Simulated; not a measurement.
# BGeO (quartet): one geometry, many settings

What do other methods and options give for BGeO (quartet) at this geometry, and how long do they take?

Program: an electronic-structure code, Gaussian basis. Level of theory: the settings change from run to run. These are calculated values, not measurements.

26 further runs of the same task are left out: 6 for a known fault of the program, 9 that didn't finish, 11 set aside as unsound or not needed.

## Step 1: The geometry

The geometry is a PBE0/def2-TZVP stationary point (not a proven minimum) of the parent state, kept for this charge and spin. No spin-orbit coupling is included. The filled d shell of Ge may be among the frozen orbitals whatever the setting's name suggests; the logs give the count.

3 atoms, charge 0, spin multiplicity 4.

Atoms are counted from 1 here; the program's logs count them from 0.

Bond lengths: B1–O2 1.282 Å, O2–Ge3 1.826 Å. Angles: B1–O2–Ge3 180.0°.

## Step 2: CCSD(T)/cc-pVDZ

in.yaml

```yaml
crystal:
  periodic: [false, false, false]
  atoms:
    - {symbol: B, position_ang: [0.000000, 0.000000, -1.463800]}
    - {symbol: O, position_ang: [0.000000, 0.000000, -0.181300]}
    - {symbol: Ge, position_ang: [0.000000, 0.000000, 1.645100]}
basis:
  gaussian: {orbitals: cc-pVDZ}
magnetization: {spin_polarized: true, initial_magnetization: 3}
hamiltonian: {xc: {name: PBE0}}
correlation: {method: ccsd_t, electrons: outside_noble_gas}
```

Started as:

```console
$ dft run in.yaml --threads 1 --pin off --events-out ev --progress --plain --max-ram 2393MiB
```

What it wrote (excerpt; [...] marks lines left out):

```text
Functional definition: PBE0
  name "PBE0"
  cite "Adamo & Barone, J. Chem. Phys. 110, 6158 (1999) doi:10.1063/1.478522"
  cite "Perdew, Burke & Ernzerhof, Phys. Rev. Lett. 77, 3865 (1996) doi:10.1103/PhysRevLett.77.3865"
  parent pbe
[...]
589 factors; integrals over basis functions are off by at most 7.6e-4 eV
[...]
mean field -59226.93728661 eV, -2176.5497998230 hartree, gradient 2.7e-6 eV, S^2 3.781003; 2 other end points of the search recorded, 0 dependent functions left out
16 core orbitals not correlated: weight in the atoms' cores, before any rotation towards them, 0.987 or more for the frozen orbitals, at most 0.012 for the correlated occupied ones
reference -59178.45019422 eV, -2174.7679320434 hartree; 8, 5 occupied and 31, 34 virtual orbitals, 589 factors
second order -8.68006252 eV of doubles, -0.34403011 eV of singles
cycle   1  -8.37640733 eV  change    6.3e-1 eV  update   1.4e-1
[...]
cycle  14  -8.88015178 eV  change    5.2e-6 eV  update   1.1e-5
perturbative correction -0.40755407 eV, -0.0149773357 hartree
Total energy: -59187.73790007 eV, -2175.1092489379 hartree
```

Wall time 3.7 s (1 thread of Arm Neoverse V2, shared host).

From the report: ⟨S²⟩ of the determinant 3.781 (pure quartet: 3.75); correlation -9.2877 eV; T1 0.023; largest double amplitude 0.07. The orbitals are Kohn-Sham ones, so correlation energy and T1 don't compare with those on Hartree-Fock orbitals.

## Step 3: CASSCF(3,4)/cc-pVDZ

in.yaml

```yaml
crystal:
  periodic: [false, false, false]
  atoms:
    - {symbol: B, position_ang: [0.000000, 0.000000, -1.463800]}
    - {symbol: O, position_ang: [0.000000, 0.000000, -0.181300]}
    - {symbol: Ge, position_ang: [0.000000, 0.000000, 1.645100]}
basis:
  gaussian: {orbitals: cc-pVDZ}
magnetization: {spin_polarized: false, initial_magnetization: 3}
correlation: {active_space: {window: {electrons: 3, orbitals: 4}}}
output: {forces: true}
```

The command is unchanged.

What it wrote (excerpt; [...] marks lines left out):

```text
Functional definition: HF
  name "HF"
  cite "Fock, Z. Phys. 61, 126 (1930) doi:10.1007/BF01340294"
  parent pbe
[...]
589 factors; integrals over basis functions are off by at most 7.6e-4 eV
[...]
mean field -59178.81277533 eV, -2174.7812566532 hartree, gradient 1.6e-6 eV, S^2 3.750000; 12 other end points of the search recorded, 0 dependent functions left out
reference -59178.81277533 eV, -2174.7812566532 hartree; 24, 21 occupied and 31, 34 virtual orbitals, 589 factors
state -59178.81277533 eV, -2174.7812566532 hartree
[...]
Total energy: -59178.81277533 eV, -2174.7812566532 hartree
Atom 0 at     0.000000     0.000000    -1.463800 Å, force    -0.000000    -0.000000     5.578376 eV/Å
Atom 1 at     0.000000     0.000000    -0.181300 Å, force    -0.000000     0.000000    -9.161546 eV/Å
Atom 2 at     0.000000     0.000000     1.645100 Å, force     0.000000    -0.000000     3.583170 eV/Å
Dipole moment:     0.000000     0.000000    -1.299850 e Å
```

Wall time 7.5 s (1 thread of Arm Neoverse V2, shared host).

From the report: 4 determinants; active occupations 1.00, 1.00, 1.00, 0.00. With so small a space the active step adds no correlation: the energy is the mean field's.

## Step 4: BCCD(T) on UHF/def2-SVP

in.yaml

```yaml
crystal:
  periodic: [false, false, false]
  atoms:
    - {symbol: B, position_ang: [0.000000, 0.000000, -1.463800]}
    - {symbol: O, position_ang: [0.000000, 0.000000, -0.181300]}
    - {symbol: Ge, position_ang: [0.000000, 0.000000, 1.645100]}
basis:
  gaussian: {orbitals: def2-SVP}
magnetization: {spin_polarized: true, initial_magnetization: 3}
correlation: {method: bccd_t, electrons: outside_noble_gas}
output: {forces: true}
```

The command is unchanged.

What it wrote (excerpt; [...] marks lines left out):

```text
Functional definition: HF
  name "HF"
  cite "Fock, Z. Phys. 61, 126 (1930) doi:10.1007/BF01340294"
  parent pbe
[...]
586 factors; integrals over basis functions are off by at most 8.6e-4 eV
[...]
mean field -59170.52538861 eV, -2174.4767008089 hartree, gradient 2.7e-6 eV, S^2 3.859869; 13 other end points of the search recorded, 0 dependent functions left out
determinant -59170.52538861 eV, -2174.4767008089 hartree, with singles and doubles -59178.93469965 eV, -2174.7857372896 hartree
determinant -59169.71363377 eV, -2174.4468693685 hartree, with singles and doubles -59177.48332034 eV, -2174.7324000835 hartree
determinant -59169.58660544 eV, -2174.4422011636 hartree, with singles and doubles -59177.67794272 eV, -2174.7395523240 hartree
determinant -59169.48837889 eV, -2174.4385914044 hartree, with singles and doubles -59178.37633408 eV, -2174.7652177332 hartree
determinant -59167.02658966 eV, -2174.3481223189 hartree, with singles and doubles -59175.53392683 eV, -2174.6607611934 hartree
16 core orbitals not correlated: weight in the atoms' cores, before any rotation towards them, 0.976 or more for the frozen orbitals, at most 0.022 for the correlated occupied ones
reference -59170.52538861 eV, -2174.4767008089 hartree; 8, 5 occupied and 36, 39 virtual orbitals, 586 factors
second order -7.92186096 eV of doubles, -0.00000000 eV of singles
cycle   1  -8.35331471 eV  change    5.6e-2 eV  update   3.0e-2
[...]
cycle  18  -8.35743243 eV  change   -1.1e-7 eV  update   1.7e-7
perturbative correction -0.40889120 eV, -0.0150264746 hartree
[...]
Total energy: -59179.29171224 eV, -2174.7988572603 hartree
Atom 0 at     0.000000     0.000000    -1.463800 Å, force     0.000000     0.000000     1.885293 eV/Å
Atom 1 at     0.000000     0.000000    -0.181300 Å, force    -0.000000     0.000000    -4.198993 eV/Å
Atom 2 at     0.000000     0.000000     1.645100 Å, force    -0.000000    -0.000000     2.313700 eV/Å
Dipole moment:    -0.000000    -0.000000    -0.674982 e Å
```

It took 20 s on 1 thread of Arm Neoverse V2, shared host; peak memory 0.26 GiB.

From the report: ⟨S²⟩ of the determinant 3.860 (pure quartet: 3.75); correlation -8.7663 eV; largest double amplitude 0.07.

## Step 5: CCSD(T) on ROHF/cc-pVDZ

in.yaml

```yaml
crystal:
  periodic: [false, false, false]
  atoms:
    - {symbol: B, position_ang: [0.000000, 0.000000, -1.463800]}
    - {symbol: O, position_ang: [0.000000, 0.000000, -0.181300]}
    - {symbol: Ge, position_ang: [0.000000, 0.000000, 1.645100]}
basis:
  gaussian: {orbitals: cc-pVDZ}
magnetization: {spin_polarized: false, initial_magnetization: 3}
correlation: {method: ccsd_t, electrons: valence}
output: {forces: true}
```

The command is unchanged.

What it wrote (excerpt; [...] marks lines left out):

```text
Functional definition: HF
  name "HF"
  cite "Fock, Z. Phys. 61, 126 (1930) doi:10.1007/BF01340294"
  parent pbe
[...]
589 factors; integrals over basis functions are off by at most 7.6e-4 eV
[...]
mean field -59178.81277533 eV, -2174.7812566533 hartree, gradient 1.6e-6 eV, S^2 3.750000; 14 other end points of the search recorded, 0 dependent functions left out
[...]
determinant -59178.81277533 eV, -2174.7812566533 hartree, with singles and doubles -59187.97082773 eV, -2175.1178088716 hartree
determinant -59178.11884205 eV, -2174.7557550759 hartree, with singles and doubles -59186.84637163 eV, -2175.0764858719 hartree
determinant -59178.10490894 eV, -2174.7552430434 hartree, with singles and doubles -59186.45888077 eV, -2175.0622458454 hartree
determinant -59177.95336232 eV, -2174.7496738078 hartree, with singles and doubles -59187.59340919 eV, -2175.1039389962 hartree
[...]
11 core orbitals not correlated: weight in the atoms' cores, before any rotation towards them, 1.000 or more for the frozen orbitals, at most 0.000 for the correlated occupied ones
reference -59178.81277533 eV, -2174.7812566533 hartree; 13, 10 occupied and 31, 34 virtual orbitals, 589 factors
second order -8.58920064 eV of doubles, -0.11018345 eV of singles
cycle   1  -9.16592595 eV  change    3.0e-6 eV  update   2.6e-6
[...]
cycle   4  -9.16592474 eV  change   -4.2e-7 eV  update   3.7e-7
perturbative correction -0.40171969 eV, -0.0147629264 hartree
[...]
Total energy: -59188.38041976 eV, -2175.1328611010 hartree
Atom 0 at     0.000000     0.000000    -1.463800 Å, force     0.000000     0.000000     1.420215 eV/Å
Atom 1 at     0.000000     0.000000    -0.181300 Å, force    -0.000000    -0.000000    -4.111816 eV/Å
Atom 2 at     0.000000     0.000000     1.645100 Å, force     0.000000    -0.000000     2.691601 eV/Å
Dipole moment:    -0.000000    -0.000000    -0.654674 e Å
```

It took 34 s on 1 thread of Arm Neoverse V2, shared host.

From the report: correlation -9.5676 eV; T1 0.042; largest double amplitude 0.06.

## Step 6: All runs side by side

```csv
level,correlated,functions,energy (eV),time
CCSD(T)/cc-pVDZ (on PBE0 orbitals),outside noble gas,55,-59187.7379,3.7 s
"CASSCF(3,4)/cc-pVDZ",,55,-59178.8128,7.5 s
BCCD(T) on UHF/def2-SVP,outside noble gas,60,-59179.2917,20 s
CCSD(T) on ROHF/cc-pVDZ,valence,55,-59188.3804,34 s
```

## Step 7: Summary of results

| quantity | value |
| --- | --- |
| runs | 4 |
| quickest | CCSD(T)/cc-pVDZ (on PBE0 orbitals), 3.7 s |
| slowest | CCSD(T) on ROHF/cc-pVDZ, 34 s |

In words: Total energies in different bases, with other cores or another treatment of relativity can't be set against each other. CCSD(T) on ROHF/cc-pVDZ took 9 times as long as CCSD(T)/cc-pVDZ (on PBE0 orbitals); the jobs differ in more than the method.
